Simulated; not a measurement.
# Bi: response to strain

Aim: deform Bi (equal xx and yy strain of +3 %) and compute stress, forces and field gradients with LAPW, PAW and all-electron datasets made for the crystal.

Computed with an electronic-structure code (DFT LDA, scalar-relativistic, unless a step's input says otherwise).

## (1) The system as given

The structure is trigonal, space group R-3m (No. 166). The conventional cell has a = 4.546 Å, b = 4.546 Å, c = 11.862 Å, α = 90.00°, β = 90.00°, γ = 120.00°. Bi (site symmetry 3m) is surrounded by 6 Bi at 3.07 to 3.53 Å.

Structure file:

```
CELL_PARAMETERS angstrom
2.27300 1.31232 3.95400
-2.27300 1.31232 3.95400
0.00000 -2.62463 3.95400
ATOMIC_POSITIONS crystal
Bi 0.23389 0.23389 0.23389
Bi 0.76611 0.76611 0.76611
```

Atoms are numbered in the order of the input: Bi1, Bi2.

## (2) After the deformation

Space group R-3m before, R-3m after.

## (3) LAPW, all electrons

input.yaml reads:

```yaml
crystal:
  lattice:
    - [2.3411896687, 1.3516864855, 3.954]
    - [-2.3411896687, 1.3516864855, 3.954]
    - [0.0, -2.7033729709, 3.954]
  atoms:
    - { symbol: Bi, position: [0.23389, 0.23389, 0.23389] }
    - { symbol: Bi, position: [0.76611, 0.76611, 0.76611] }
kpoints:
  mp_grid: { grid: [11, 11, 11] }
  band_path:
    path:
      - [0.0, 0.0, 0.0]
      - [0.5, 0.5, 0.5]
      - [0.7554243828, 0.2445756172, 0.5]
      - [0.5, -0.2445756172, 0.2445756172]
      - [0.5, 0.0, 0.0]
      - [0.0, 0.0, 0.0]
      - [0.3722878086, -0.3722878086, 0.0]
      - [0.6277121914, 0.0, 0.3722878086]
      - [0.5, 0.0, 0.5]
    npoints: 5
scf:
  occupations: { method: fermi_dirac, width: 0.03 }
hamiltonian:
  xc: lda
  pseudopotentials: { kind: all_electron, lapw: { basis_error: 0.00025 } }
output:
  forces: true
  stress: true
  eigenvalues: true
```

Command:

```
dft run input.yaml --threads 1 --pin off --max-ram 3072MiB --backend cpu --events-out ev --progress --plain --runs-dir out
```

Log, cut to the lines that bear on the results:

```text
LAPW: plane waves up to 7.836 Å⁻¹, error target 2.5e-4 eV per atom; small_component_spin mean_spin; Bi in spheres of 1.569 Å, 37 of its electrons in bands, Dirac shells []
[...]
Pseudopotentials: kind: all_electron
Pseudopotential: Bi, LAPW, valence charge 37, Koelling and Harmon's equation, gaussian nucleus
Functional definition: SPW92
[...]
Crystal: 2 atoms, lattice volume = 75.076 Å³
Basis set: ecut = 233.94463961748676 eV, 609 PW (Γ), exchange–correlation at level 2
Bands: 45, of which v1, the nominal top of the filled ones, is band 37 counted from 1 (36 counted from 0)
Symmetry: 12 space group operations
Space group: R-3m (ITA 166), of the structure as read, at distance tolerance 4.2e-5 Å
k-points: 146 of 1331
[...]
SCF iter   1: F=—  HF=-1170790.935911 eV  |F-HF|=—  |Δ(HF+E_count)|=         —  Δρ=8.35e-3  dr2=4.73e-2  ethr=6.36e-5  ⟨swp⟩=3.0  Hψ=41165  notcnv=0
[...]
the basis was enlarged: its passes take 303.6 KiB over the memory plan, 1 of 1 planned eigensolver slots
[...]
SCF iter   7: F=-1170790.917511 eV  HF=-1170790.917511 eV  |F-HF|=1.86e-9  |Δ(HF+E_count)|=   1.64e-7  Δρ=2.38e-6  dr2=5.68e-9  ethr=4.05e-10  ⟨swp⟩=2.9  Hψ=19424  notcnv=0
[...]
NSCF: frozen V_eff on 41 k-points
SCF converged after 7 iterations
Free energy (F): -1170790.917511 eV
[...]
E sigma→0 (E₀):  -1170790.917176 eV
Entropy (-TS):   -0.000670 eV (-0.335 meV/atom)
Fermi energy:    11.770873 eV
[...]
--- Forces (eV/Å), atoms counted from 1 ---
  atom   1  Bi     0.00000000    -0.00000000    -0.14311991
  atom   2  Bi    -0.00000000     0.00000000     0.14311991
[...]
--- Stress (GPa, compression-positive) ---
       -4.683785       0.000000      -0.000000
        0.000000      -4.683785       0.000000
       -0.000000       0.000000      -3.260066
  P = ⅓ Tr σ = -4.2092 GPa (-42.092 kbar)
--- Band table (eV; the first three rows and the last of 146) ---
[...]
```

Wall time 84 s (1 thread of Arm Neoverse V1, shared host); peak memory 0.76 GiB.

In short: pressure -4.21 GPa; no gap; largest force 0.143 eV/Å.

## (4) PAW with frozen cores

input.yaml reads:

```yaml
crystal:
  lattice:
    - [2.3411896687, 1.3516864855, 3.954]
    - [-2.3411896687, 1.3516864855, 3.954]
    - [0.0, -2.7033729709, 3.954]
  atoms:
    - { symbol: Bi, position: [0.23389, 0.23389, 0.23389] }
    - { symbol: Bi, position: [0.76611, 0.76611, 0.76611] }
kpoints:
  mp_grid: { grid: [11, 11, 11] }
scf:
  occupations: { method: fermi_dirac, width: 0.03 }
hamiltonian:
  xc: lda
  pseudopotentials: { kind: paw }
output:
  forces: true
  stress: true
  eigenvalues: true
  efg: { contact_densities: true }
  write_density: true
  write_potential: true
  elf: true
  volumetric_format: npy
```

Command:

```
dft run input.yaml --threads 1 --pin off --max-ram 3072MiB --backend cpu --events-out ev --progress --plain --runs-dir out
```

Log, cut to the lines that bear on the results:

```text
Bi: output.efg is read without spin–orbit coupling, which moves field gradients at and beside such atoms by some per cent and up to a factor of two; PAW files take it under magnetization.noncollinear and magnetization.spin_orbit
[...]
Pseudopotentials: kind: paw
Pseudopotential: Bi, paw, valence charge 15, recommended cutoff 420 eV (normal)
[... 1 set-up line as earlier in the session ...]
[...]
Crystal: 2 atoms, lattice volume = 75.076 Å³
Basis set: ecut = 420 eV, 1447 PW (Γ)
Bands: 19, of which v1, the nominal top of the filled ones, is band 15 counted from 1 (14 counted from 0)
[... 2 set-up lines as earlier in the session ...]
k-points: 146 of 1331
[...]
SCF iter   1: F=—  HF=-24171.614190 eV  |F-HF|=—  |Δ(HF+E_count)|=         —  Δρ=3.01e-3  dr2=3.57e-3  ethr=1.77e-3  ⟨swp⟩=6.5  Hψ=14140  notcnv=0
[...]
  atom   2  Bi    -0.00000000     0.00000000     0.14420043
[...]
--- Stress (GPa, compression-positive) ---
       -4.700489       0.000000      -0.000000
        0.000000      -4.700489       0.000000
       -0.000000       0.000000      -3.274896
  P = ⅓ Tr σ = -4.2253 GPa (-42.253 kbar)
--- PAW observables at the nuclei: V_zz in 10²¹ V/m², potentials from the cell's mean, atoms counted from 1 ---
  atom   1  Bi V_zz =    -4.952486   η = 0.0000   by run symmetry: allowed
            electrostatic potential = -17829.583093 V   contact ρ = 17837510.500581 e/Å³
  atom   2  Bi V_zz =    -4.952486   η = 0.0000   by run symmetry: allowed
            electrostatic potential = -17829.583093 V   contact ρ = 17837510.500581 e/Å³
--- Band table (eV; the first three rows and the last of 146) ---
  k-point 0: bands = ["-14.2722", "-14.2722", "-14.1467", "-14.1467", "-14.1271", "-13.9964", "-13.9865", "-13.9865", "-13.8849", "-13.8849", "-4.2834", "0.6443", "7.2245", "7.2245", "7.2632", "10.8158", "11.2639", "11.2639", "14.1451"]
[...]
```

Wall time 16 s (1 thread of Arm Neoverse V1, shared host); peak memory 0.48 GiB.

In short: pressure -4.23 GPa; no gap; largest force 0.144 eV/Å; Vzz Bi1 -4.95 (η = 0.00) (10²¹ V/m²).

The fields are shown in the conventional cell of this run's space group, carried over from its grid by interpolation.

Density in a lattice plane of the grid's cell (edges 4.68 and 11.86 Å, at 0.333 of the third edge), which holds Bi.

Ten even steps from '0' (0.02 e/Å³) to '9' (7.55 e/Å³):
```
0000000000
0000000000
0000000000
0000000000
0000000000
0000000000
0000000000
0000016730
0000028940
0000001200
0000000000
0000000000
0000000000
0000000000
0000000000
0000000000
0000003410
0000028940
0000004410
0000000000
```
Columns run along the first of these edges and rows up along the second, over one cell in 10 and 20 even steps from the bottom left corner. Atoms in the plane (fractional): Bi at (0.67, 0.57), Bi at (0.67, 0.10).

ELF in the same plane.

Ten even steps from ' ' (0.03) to '@' (0.49):
```
++##%%**--::==++--::
##%%%%##==..      --
##@@@@%%++..      --
##@@@@%%++..      --
**%%%%##==..    ..::
==**##++--==##%%++--
--::::::**@@@@@@@@%%
**....==%%@@--..%%@@
##==--**%%%%....**%%
##****##%%##%%%%%%%%
########**########**
**####**==::::::::--
--====--..        ..
==++**==::        ..
**%%%%##++==========
##########%%########
##++++**%%%%**++%%%%
##--::++%%%%..--++%%
++....--%%@@##++@@@@
::----::==@@@@@@@@**
```
Columns run along the first of these edges and rows up along the second, over one cell in 10 and 20 even steps from the bottom left corner. Atoms in the plane (fractional): Bi at (0.67, 0.57), Bi at (0.67, 0.10).

Both are smooth fields of the valence electrons: close to the nuclei they are not physical.

Maxima of ELF outside the ion cores: 0.50 on the Bi–Bi line, 1.6 Å from Bi.

## (5) All-electron PAW on datasets made for the crystal

input.yaml: that of step 4 with these lines changed.

```diff
@@ -14,3 +14,3 @@
   xc: lda
-  pseudopotentials: { kind: paw }
+  pseudopotentials: { kind: all_electron, datasets: crystal }
 output:
@@ -20,5 +20 @@
   efg: { contact_densities: true }
-  write_density: true
-  write_potential: true
-  elf: true
-  volumetric_format: npy
```

Command:

```
dft run input.yaml --threads 1 --pin off --max-ram 3072MiB --backend cpu --events-out ev --progress --plain --runs-dir out
```

Log, cut to the lines that bear on the results:

```text
[...]
Bi: output.efg is read without spin–orbit coupling, which moves field gradients at and beside such atoms by some per cent and up to a factor of two; PAW files take it under magnetization.noncollinear and magnetization.spin_orbit
[...]
[... 1 set-up line as earlier in the session ...]
Pseudopotential: Bi, paw, valence charge 15, recommended cutoff 240 eV (normal), Koelling and Harmon's equation, gaussian nucleus
[... 1 set-up line as earlier in the session ...]
[...]
Crystal: 2 atoms, lattice volume = 75.076 Å³
Basis set: ecut = 240 eV, 621 PW (Γ)
Bands: 19, of which v1, the nominal top of the filled ones, is band 15 counted from 1 (14 counted from 0)
[... 2 set-up lines as earlier in the session ...]
k-points: 146 of 1331
[...]
  atom   1  Bi     0.00000000    -0.00000000    -0.14310864
  atom   2  Bi    -0.00000000     0.00000000     0.14310864
[...]
--- Stress (GPa, compression-positive) ---
       -4.683933       0.000000      -0.000000
        0.000000      -4.683933       0.000000
       -0.000000       0.000000      -3.260311
  P = ⅓ Tr σ = -4.2094 GPa (-42.094 kbar)
--- PAW observables at the nuclei: V_zz in 10²¹ V/m², potentials from the cell's mean, atoms counted from 1 ---
  atom   1  Bi V_zz =    -4.908605   η = 0.0000   by run symmetry: allowed
            electrostatic potential = -17822.548414 V   contact ρ = 17824336.976460 e/Å³
  atom   2  Bi V_zz =    -4.908605   η = 0.0000   by run symmetry: allowed
            electrostatic potential = -17822.548414 V   contact ρ = 17824336.976460 e/Å³
--- Band table (eV; the first three rows and the last of 146) ---
  k-point 0: bands = ["-10.8680", "-10.8680", "-10.7420", "-10.7420", "-10.7231", "-10.5926", "-10.5820", "-10.5820", "-10.4810", "-10.4810", "-0.8663", "4.0628", "10.6399", "10.6399", "10.6784", "14.2311", "14.6790"]
[...]
```

Run time: 17 s. Hardware: 1 thread of Arm Neoverse V1, shared host; peak memory 0.54 GiB.

This run gives: pressure -4.21 GPa; no gap; largest force 0.143 eV/Å; Vzz Bi1 -4.91 (η = 0.00) (10²¹ V/m²).

## (6) Side by side

Stress (GPa, compression positive):

```csv
method,xx,yy,zz,yz,xz,xy
LAPW,-4.68,-4.68,-3.26,0.00,0.00,0.00
PAW,-4.70,-4.70,-3.27,0.00,0.00,0.00
crystal datasets,-4.68,-4.68,-3.26,0.00,0.00,0.00
```

Forces (eV/Å):

```csv
atom,LAPW x,LAPW y,LAPW z,PAW x,PAW y,PAW z,crystal datasets x,crystal datasets y,crystal datasets z
Bi1,0.000,0.000,-0.143,0.000,0.000,-0.144,0.000,0.000,-0.143
Bi2,0.000,0.000,0.143,0.000,0.000,0.144,0.000,0.000,0.143
```

```
          method  pressure (GPa)  largest force (eV/Å)  Vzz Bi1 (10²¹ V/m²)  SCF cycles, all passes
            LAPW           -4.21                 0.143                    –                       7
             PAW           -4.23                 0.144                -4.95                       6
crystal datasets           -4.21                 0.143                -4.91                       7
```

## (7) Results

| quantity | value |
| --- | --- |
| pressure | LAPW -4.21, PAW -4.23, crystal datasets -4.21 GPa |
| largest shear or deviatoric stress (LAPW) | 0.95 GPa |

**Reading.** The largest part of the stress beyond the pressure is 0.95 GPa in size, in the zz component; the atoms are carried along and not relaxed. No run of the undeformed cell stands beside it, so the pressure holds what the given cell had before the change. PAW: stress within 0.02 GPa of LAPW, forces within 1 meV/Å. Crystal datasets: stress within 0.01 GPa of LAPW, forces within 1 meV/Å. Spin-orbit coupling is left out, though the cell holds Bi; in elements this heavy it can shift bands and gaps by tenths of an eV.
